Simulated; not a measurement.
**C₃H₃F₅: single points with varied inputs**

Aim: run C₃H₃F₅ under a spread of inputs, and see what each costs and gives.

The runs use an electronic-structure code, Gaussian basis; the settings change from run to run.

## 1. The geometry

An earlier PBE0-D4 in a triple-zeta def2 set relaxation fixed the geometry.

11 atoms, charge 0, spin multiplicity 1.

Atoms are counted from 1 here; the program's logs count them from 0.

Bond lengths: F1–C2 1.357 Å, C2–F3 1.353 Å, C2–C4 1.510 Å, C2–H9 1.094 Å, C4–C5 1.508 Å, C4–H10 1.091 Å, C4–H11 1.091 Å, C5–F6 1.342 Å, C5–F7 1.338 Å, C5–F8 1.333 Å. Angles: F1–C2–F3 107.5°, F1–C2–C4 108.5°, F1–C2–H9 108.2°, F3–C2–C4 110.7°, F3–C2–H9 108.2°, C4–C2–H9 113.7°, C2–C4–C5 113.9°, C2–C4–H10 109.2°, C2–C4–H11 108.5°, C5–C4–H10 108.9°, C5–C4–H11 107.4°, H10–C4–H11 108.8°, C4–C5–F6 111.3°, C4–C5–F7 110.4°, C4–C5–F8 112.7°, F6–C5–F7 107.3°, F6–C5–F8 107.3°, F7–C5–F8 107.5°.

## 2. BLYP/cc-pVTZ-DK

This run has D4 dispersion.

in.yaml

```yaml
crystal:
  periodic: [false, false, false]
  atoms:
    - {symbol: F, position_ang: [-1.473643, -0.023206, -1.897242]}
    - {symbol: C, position_ang: [-1.035855, 0.340938, -0.665889]}
    - {symbol: F, position_ang: [-2.022969, 0.060174, 0.215045]}
    - {symbol: C, position_ang: [0.207665, -0.454420, -0.346135]}
    - {symbol: C, position_ang: [0.922016, 0.002122, 0.900629]}
    - {symbol: F, position_ang: [1.239101, 1.304673, 0.831345]}
    - {symbol: F, position_ang: [2.063224, -0.677916, 1.059084]}
    - {symbol: F, position_ang: [0.194612, -0.171700, 2.004538]}
    - {symbol: H, position_ang: [-0.876732, 1.423242, -0.666400]}
    - {symbol: H, position_ang: [-0.058000, -1.507021, -0.236110]}
    - {symbol: H, position_ang: [0.905984, -0.353888, -1.178266]}
basis:
  gaussian: {orbitals: cc-pVTZ-DK}
hamiltonian: {xc: {name: BLYP}, dispersion: d4}
```

The run is started by

```sh
$ dft run in.yaml --threads 4 --pin off --events-out ev --progress --plain --max-ram 11315MiB
```

The log of the run:

```text
Functional definition: BLYP
  name "BLYP"
  cite "Becke, Phys. Rev. A 38, 3098 (1988) doi:10.1103/PhysRevA.38.3098"
  cite "Lee, Yang & Parr, Phys. Rev. B 37, 785 (1988) doi:10.1103/PhysRevB.37.785"
  parameter beta = 0.0042
  parameter a = 0.04918
  parameter b = 0.132
  parameter c = 0.2533
  parameter d = 0.349
  exchange = b88_x(beta = beta)
  correlation = lyp_c(a = a, b = b, c = c, d = d)
1405 factors; their error is unknown
mean field evaluation 1: about -16754.5676 eV, gradient 6.8e1 eV
mean field evaluation 2: about -16748.1503 eV, gradient 9.0e1 eV
mean field evaluation 4: about -16762.0131 eV, gradient 5.7e0 eV
mean field evaluation 8: about -16762.0669 eV, gradient 1.8e-1 eV
mean field evaluation 16: about -16761.9922 eV, gradient 3.1e-4 eV
mean field -16761.99221845 eV, -615.9918523418 hartree, gradient 8.7e-5 eV, S^2 0.000000; 0 other end points of the search recorded, 0 dependent functions left out
reference -16761.99249081 eV, -615.9918623509 hartree; 33, 33 occupied and 249, 249 virtual orbitals, 1405 factors
Total energy: -16762.45571943 eV, -616.0088856884 hartree
Relativity: scalar
```

It took 2.1 s on 4 threads of Intel Xeon Platinum 8375C at 2.90GHz, shared host.

## 3. CCSD/6-31G*

This run has charge +1, multiplicity 2, relativity set to scalar.

in.yaml, as its differences from that of step 2:

```diff
@@ -15,3 +15,6 @@
 basis:
-  gaussian: {orbitals: cc-pVTZ-DK}
-hamiltonian: {xc: {name: BLYP}, dispersion: d4}
+  gaussian: {orbitals: "6-31G*"}
+total_charge: 1
+magnetization: {spin_polarized: true, initial_magnetization: 1}
+hamiltonian: {xc: {name: HF}, pseudopotentials: {relativity: scalar}}
+correlation: {method: ccsd}
```

Same command.

The log of the run, cut to the lines that bear on the results:

```text
Functional definition: HF
  name "HF"
  cite "Fock, Z. Phys. 61, 126 (1930) doi:10.1007/BF01340294"
  parent pbe
[...]
1161 factors; integrals over basis functions are off by at most 9.6e-4 eV
[...]
mean field -16667.58453867 eV, -612.5224341016 hartree, gradient 1.8e-6 eV, S^2 0.764867; 9 other end points of the search recorded, 0 dependent functions left out
determinant -16667.58453867 eV, -612.5224341016 hartree, with singles and doubles -16702.19581632 eV, -613.7943750947 hartree
determinant -16667.58228581 eV, -612.5223513104 hartree, with singles and doubles -16702.04908793 eV, -613.7889829261 hartree
determinant -16667.54350456 eV, -612.5209261258 hartree, with singles and doubles -16702.13382623 eV, -613.7920970010 hartree
determinant -16667.53089769 eV, -612.5204628318 hartree, with singles and doubles -16702.09267195 eV, -613.7905846090 hartree
[...]
determinant -16667.58228581 eV, -612.5223513104 hartree, with singles and doubles -16702.16525547 eV, -613.7932520041 hartree
determinant -16667.54350456 eV, -612.5209261258 hartree, with singles and doubles -16702.19151195 eV, -613.7942169120 hartree
determinant -16667.53089769 eV, -612.5204628318 hartree, with singles and doubles -16702.17016260 eV, -613.7934323381 hartree
determinant -16667.51277577 eV, -612.5197968638 hartree, with singles and doubles -16702.18873690 eV, -613.7941149308 hartree
8 core orbitals not correlated: weight in the atoms' cores, before any rotation towards them, 1.000 or more for the frozen orbitals, at most 0.000 for the correlated occupied ones
reference -16667.58453867 eV, -612.5224341016 hartree; 25, 24 occupied and 93, 94 virtual orbitals, 1161 factors
second order -34.03522202 eV of doubles, -0.00000000 eV of singles
cycle   1  -34.62255677 eV  change    8.0e-6 eV  update   6.3e-6
Total energy: -16702.20709544 eV, -613.7947895948 hartree
Relativity: scalar
```

Wall time 6.5 min (4 threads of Intel Xeon Platinum 8375C at 2.90GHz, shared host); peak memory 2.9 GiB.

⟨S²⟩ 0.765, T1 0.026.

## 4. revPBE0/6-31++G**

This run has D3(BJ) with three-body dispersion.

in.yaml, as its differences from that of step 3:

```diff
@@ -15,6 +15,3 @@
 basis:
-  gaussian: {orbitals: "6-31G*"}
-total_charge: 1
-magnetization: {spin_polarized: true, initial_magnetization: 1}
-hamiltonian: {xc: {name: HF}, pseudopotentials: {relativity: scalar}}
-correlation: {method: ccsd}
+  gaussian: {orbitals: "6-31++G**"}
+hamiltonian: {xc: {name: revPBE0}, dispersion: d3bjatm}
```

The command is unchanged.

The log of the run, cut to the lines that bear on the results:

```text
Functional definition: revPBE0
  name "revPBE0"
  cite "Zhang & Yang, Phys. Rev. Lett. 80, 890 (1998) doi:10.1103/PhysRevLett.80.890"
  cite "Adamo & Barone, J. Chem. Phys. 110, 6158 (1999) doi:10.1063/1.478522"
  cite "Perdew, Burke & Ernzerhof, Phys. Rev. Lett. 77, 3865 (1996) doi:10.1103/PhysRevLett.77.3865"
[...]
1559 factors; their error is unknown
[...]
mean field -16737.45030043 eV, -615.0899534896 hartree, gradient 8.4e-5 eV, S^2 0.000000; 0 other end points of the search recorded, 0 dependent functions left out
reference -16737.45036953 eV, -615.0899560289 hartree; 33, 33 occupied and 137, 137 virtual orbitals, 1559 factors
Total energy: -16737.88493630 eV, -615.1059260631 hartree
```

Wall time 1.9 s (4 threads of Intel Xeon Platinum 8375C at 2.90GHz, shared host).

## 5. wB97M-V/ANO-RCC-VTZP

Options: high accuracy.

in.yaml, as its differences from that of step 4:

```diff
@@ -15,3 +15,5 @@
 basis:
-  gaussian: {orbitals: "6-31++G**"}
-hamiltonian: {xc: {name: revPBE0}, dispersion: d3bjatm}
+  gaussian: {orbitals: ANO-RCC-VTZP}
+hamiltonian: {xc: {name: wB97M-V}}
+accuracy: high
+output: {forces: true}
```

The command is unchanged.

The log of the run:

```text
Functional definition: wB97M-V
  name "wB97M-V"
  cite "Mardirossian & Head-Gordon, J. Chem. Phys. 144, 214110 (2016) doi:10.1063/1.4952647"
  cite "Becke, J. Chem. Phys. 107, 8554 (1997) doi:10.1063/1.475007"
  cite "Vydrov & Van Voorhis, J. Chem. Phys. 133, 244103 (2010) doi:10.1063/1.3521275"
  # Of w^i u^j: cxij and so on, Table III.
  parameter omega = 0.3/bohr
  parameter cx = 0.15
  parameter cx01 = 1.007
  parameter cx10 = 0.259
  parameter css00 = 0.443
  parameter css04 = -1.437
  parameter css10 = -4.535
  parameter css20 = -3.390
  parameter css43 = 4.278
  parameter cos00 = 1.000
  parameter cos10 = 1.358
  parameter cos20 = 2.924
  parameter cos21 = -8.812
  parameter cos60 = -1.390
  parameter cos61 = 9.142
  parameter b = 6.0
  parameter c = 0.01
  gx(w, u) = 1 - cx + cx01*u + cx10*w
  gss(w, u) = css00 + css04*u^4 + css10*w + css20*w^2 + css43*w^4*u^3
  gos(w, u) = cos00 + cos10*w + (cos20 + cos21*u)*w^2 + (cos60 + cos61*u)*w^6
  exchange = spin_sum(e_x_unif_sr(omega)*gx(b97_w, b97_u_x)) + cx*exact_x_sr(omega) + exact_x_lr(omega)
  correlation = spin_sum(e_c_pw_mod_same_spin*gss(b97_w, b97_u_same))
      + integral(e_c_pw_mod_opposite_spin*gos(b97_w_opposite, b97_u_opposite)) + vv10(b, c)
5578 factors; integrals over basis functions are off by at most 3.2e-9 eV
625 factors; integrals over basis functions are off by at most 1.5e-9 eV
mean field evaluation 1: about -16756.3188 eV, gradient 5.6e1 eV
mean field evaluation 2: about -16757.2488 eV, gradient 5.5e1 eV
mean field evaluation 4: about -16761.1647 eV, gradient 1.9e0 eV
mean field evaluation 8: about -16761.3753 eV, gradient 1.5e-1 eV
mean field evaluation 16: about -16761.3754 eV, gradient 3.4e-5 eV
mean field -16761.37536998 eV, -615.9691835785 hartree, gradient 3.7e-8 eV, S^2 0.000000; 0 other end points of the search recorded, 0 dependent functions left out
the calculation of the forces begins
reference -16761.37537897 eV, -615.9691839090 hartree; 33, 33 occupied and 249, 249 virtual orbitals, 5578 factors
Total energy: -16761.37537897 eV, -615.9691839090 hartree
Relativity: scalar
Atom 0 at    -1.473643    -0.023206    -1.897242 Å, force    -0.079954    -0.079777    -0.208631 eV/Å
Atom 1 at    -1.035855     0.340938    -0.665889 Å, force     0.259841     0.333787     0.061277 eV/Å
Atom 2 at    -2.022969     0.060174     0.215045 Å, force    -0.173669    -0.069689     0.161749 eV/Å
Atom 3 at     0.207665    -0.454420    -0.346135 Å, force     0.062368    -0.182531    -0.126581 eV/Å
Atom 4 at     0.922016     0.002122     0.900629 Å, force    -0.103174    -0.063385    -0.168318 eV/Å
Atom 5 at     1.239101     1.304673     0.831345 Å, force     0.048836     0.223744    -0.012184 eV/Å
Atom 6 at     2.063224    -0.677916     1.059084 Å, force     0.190508    -0.110123     0.030000 eV/Å
Atom 7 at     0.194612    -0.171700     2.004538 Å, force    -0.134136    -0.024252     0.190710 eV/Å
Atom 8 at    -0.876732     1.423242    -0.666400 Å, force    -0.031062    -0.116533    -0.000002 eV/Å
Atom 9 at    -0.058000    -1.507021    -0.236110 Å, force     0.017820     0.089277     0.000021 eV/Å
Atom 10 at     0.905984    -0.353888    -1.178266 Å, force    -0.057376    -0.000517     0.071959 eV/Å
Dipole moment:     0.169827    -0.010741    -0.254010 e Å
```

It took 5.8 min on 4 threads of Intel Xeon Platinum 8375C at 2.90GHz, shared host; peak memory 4.1 GiB.

Largest force 0.427 eV/Å, dipole 1.47 D.

## 6. SVWN5/STO-3G

This run has unrestricted orbitals.

in.yaml, as its differences from that of step 5:

```diff
@@ -15,5 +15,5 @@
 basis:
-  gaussian: {orbitals: ANO-RCC-VTZP}
-hamiltonian: {xc: {name: wB97M-V}}
-accuracy: high
+  gaussian: {orbitals: STO-3G}
+magnetization: {spin_polarized: true, initial_magnetization: 0}
+hamiltonian: {xc: {name: SVWN5}}
 output: {forces: true}
```

Launched as before.

The log of the run, cut to the lines that bear on the results:

```text
Functional definition: SVWN5
  name "SVWN5"
  cite "Dirac, Proc. Camb. Phil. Soc. 26, 376 (1930) doi:10.1017/S0305004100016108"
  cite "Slater, Phys. Rev. 81, 385 (1951) doi:10.1103/PhysRev.81.385"
  cite "Vosko, Wilk & Nusair, Can. J. Phys. 58, 1200 (1980) doi:10.1139/p80-159"
[...]
639 factors; integrals over basis functions are off by at most 3.6e-5 eV
[...]
mean field -16390.44355150 eV, -602.3376906760 hartree, gradient 4.2e-5 eV, S^2 0.000000; 0 other end points of the search recorded, 0 dependent functions left out
[...]
reference -16390.44356585 eV, -602.3376912032 hartree; 33, 33 occupied and 10, 10 virtual orbitals, 639 factors
Total energy: -16390.44356585 eV, -602.3376912032 hartree
Atom 0 at    -1.473643    -0.023206    -1.897242 Å, force    -0.707840    -0.586052    -2.452629 eV/Å
Atom 1 at    -1.035855     0.340938    -0.665889 Å, force    -0.542674     0.112396    -0.239302 eV/Å
Atom 2 at    -2.022969     0.060174     0.215045 Å, force    -1.758926    -0.493413     1.949453 eV/Å
Atom 3 at     0.207665    -0.454420    -0.346135 Å, force     0.577327    -1.147260    -1.311035 eV/Å
Atom 4 at     0.922016     0.002122     0.900629 Å, force    -0.017490     0.149660    -0.314275 eV/Å
Atom 5 at     1.239101     1.304673     0.831345 Å, force     0.661725     3.443550    -0.481604 eV/Å
Atom 6 at     2.063224    -0.677916     1.059084 Å, force     3.147288    -2.058710     0.233010 eV/Å
Atom 7 at     0.194612    -0.171700     2.004538 Å, force    -2.404129    -0.634726     2.963574 eV/Å
Atom 8 at    -0.876732     1.423242    -0.666400 Å, force     0.866403     1.774920     0.174250 eV/Å
Atom 9 at    -0.058000    -1.507021    -0.236110 Å, force    -0.152954    -0.492732    -0.052938 eV/Å
Atom 10 at     0.905984    -0.353888    -1.178266 Å, force     0.331270    -0.067634    -0.468504 eV/Å
Dipole moment:     0.084805    -0.013397    -0.113735 e Å
```

Run time: 0.9 s. Hardware: 4 threads of Intel Xeon Platinum 8375C at 2.90GHz, shared host.

Largest force 3.869 eV/Å, dipole 0.68 D, ⟨S²⟩ 0.000.

[end of part 1 of 2]
